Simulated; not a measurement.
**PbS (Cmcm): scan of the energy under strain**

What does a strain cost in PbS (Cmcm)? Wanted for PbS (Cmcm): a scan of the energy under strain.

Computed with the Python package of the program. Level of theory: DFT PBE, plane waves, PAW.

**1. The structure**

Symmetry: Cmcm, No. 63, orthorhombic system. Conventional cell: a = 4.160 Å, b = 11.983 Å, c = 4.279 Å, α = 90.00°, β = 90.00°, γ = 90.00°. Pb (site symmetry m2m) has 5 S at 2.69 to 2.99 Å as nearest neighbours. Around S (site symmetry m2m) lie 5 Pb at 2.69 to 2.99 Å.

The script holds or builds the structure itself.

**2. The script**

File pbs_strain.py:

```python
'''A shear strain scan of PbS.'''

import argparse
import logging
import sys
import warnings

import dft as az
import matplotlib.pyplot as plt
import numpy as np

logging.basicConfig(stream=sys.stdout, format='%(levelname)s %(message)s')
logger = logging.getLogger('calc')
logger.setLevel(logging.INFO)

parser = argparse.ArgumentParser(description='A shear strain scan of PbS.')
parser.add_argument('--functional', required=True, help='exchange-correlation functional')
parser.add_argument('--occupations', default='fermi_dirac', help='how the bands are filled')
parser.add_argument('--sigma', type=float, required=True, help='smearing width (eV)')
parser.add_argument('--cutoff-ev', type=float, default=520.0, help='plane-wave cutoff (eV)')
parser.add_argument('--kgrid', type=int, nargs=3, default=[6, 6, 6], help='k-point sampling')
args = parser.parse_args()

VECTORS = np.array([
    [2.07995269, -5.99129686, 0.0],
    [2.07995269, 5.99129686, 0.0],
    [0.0, 0.0, 4.27932094],
])
SITES = [
    ('Pb', (0.86943665, 0.13056335, 0.75)),
    ('Pb', (0.13056335, 0.86943665, 0.25)),
    ('S', (0.64520291, 0.35479709, 0.75)),
    ('S', (0.35479709, 0.64520291, 0.25)),
]


def crystal_on(cell):
    crystal = az.Crystal(lattice=az.Lattice.of(cell))
    for symbol, position in SITES:
        crystal = crystal.atom(symbol, position)
    return crystal

warnings.simplefilter('ignore', az.DeckWarning)

# clamped ions: the fractional positions stay as typed
values = np.linspace(-0.02, 0.02, 7)
energies = []
for d in values:
    strain = np.array([[0, d / 2, 0], [d / 2, 0, 0], [0, 0, 0]])
    cell = VECTORS @ (np.eye(3) + strain)
    setup = crystal_on(cell).calculation()
    setup = setup.functional(args.functional)
    setup = setup.occupations(args.occupations, width=args.sigma).basis(args.cutoff_ev)
    setup = setup.kpoints(*args.kgrid)
    setup = setup.stress()
    summary = setup.run().report
    energies.append(summary['free_energy_ev'] / len(SITES))
    s = summary['stress_gpa']
    logger.info(f'd = {d:+.4f}  stress xx yy zz xy (GPa, compression positive): {s[0][0]:8.3f} {s[1][1]:8.3f} {s[2][2]:8.3f} {s[0][1]:8.3f}')
energies = np.array(energies)

for value, e in zip(values, energies):
    logger.info(f'strain {value:7.3f}   E - Emin = {1000 * (e - energies.min()):9.3f} meV/atom')
plt.figure(figsize=(4.5, 3))
plt.plot(values, 1000 * (energies - energies.min()), 'o-')
plt.xlabel('strain')
plt.ylabel('meV/atom')
plt.tight_layout()
plt.savefig('strain.png', dpi=100)
curvature = 2 * np.polyfit(values, energies, 3)[1]
volume = abs(np.linalg.det(VECTORS)) / len(SITES)
logger.info(f'd2E/dd2 over the volume: {curvature / volume * 160.21766:.1f} GPa')
```

**3. The run**

On the command line:

```sh
$ python pbs_strain.py --functional PBE --sigma 0.02
```

The log of the run:

```text
INFO d = -0.0200  stress xx yy zz xy (GPa, compression positive):    0.934    1.383    0.885    0.252
INFO d = -0.0133  stress xx yy zz xy (GPa, compression positive):    0.936    1.374    0.881    0.168
INFO d = -0.0067  stress xx yy zz xy (GPa, compression positive):    0.937    1.369    0.879    0.084
INFO d = +0.0000  stress xx yy zz xy (GPa, compression positive):    0.938    1.367    0.878   -0.000
INFO d = +0.0067  stress xx yy zz xy (GPa, compression positive):    0.937    1.369    0.879   -0.084
INFO d = +0.0133  stress xx yy zz xy (GPa, compression positive):    0.936    1.374    0.881   -0.168
INFO d = +0.0200  stress xx yy zz xy (GPa, compression positive):    0.934    1.383    0.885   -0.252
INFO strain  -0.020   E - Emin =     0.438 meV/atom
INFO strain  -0.013   E - Emin =     0.195 meV/atom
INFO strain  -0.007   E - Emin =     0.049 meV/atom
INFO strain   0.000   E - Emin =     0.000 meV/atom
INFO strain   0.007   E - Emin =     0.049 meV/atom
INFO strain   0.013   E - Emin =     0.195 meV/atom
INFO strain   0.020   E - Emin =     0.438 meV/atom
INFO d2E/dd2 over the volume: 13.2 GPa
```

Wall time 1.9 min (1 thread of Arm Neoverse V1, shared host); peak memory 0.6 GiB.

**4. The engine's runs**

From the records of these 7 runs:

| run | strain | energy from run 4 (meV/atom) | pressure (GPa) | SCF cycles | CPU time (s) |
| --- | --- | --- | --- | --- | --- |
| 1 | -0.020 | 0.44 | 1.07 | 7 | 17 |
| 2 | -0.013 | 0.19 | 1.06 | 7 | 17 |
| 3 | -0.007 | 0.05 | 1.06 | 7 | 17 |
| 4 | 0.000 | 0.00 | 1.06 | 7 | 11 |
| 5 | 0.007 | 0.05 | 1.06 | 7 | 17 |
| 6 | 0.013 | 0.19 | 1.06 | 7 | 17 |
| 7 | 0.020 | 0.44 | 1.07 | 7 | 16 |

**5. Summary of results**

| quantity | value |
| --- | --- |
| curvature under the strain | 13.2 GPa |
| runs compared | 7 |
| range of energy | 0.44 meV/atom |
| lowest point, strain | 0.000 |

What this shows: Against the unstrained cell the energy per atom changes by +0.44 meV at one end of the scan and +0.44 meV at the other, and its second derivative over the volume is 13.2 GPa. The curvature belongs to this strain pattern and to the cell's stress; it equals a single elastic constant only for simple patterns. Spin-orbit coupling, which matters for elements this heavy, is left out. This cell is a computed structure, which may not be the phase found in nature. The ions keep their fractional positions (clamped ions).
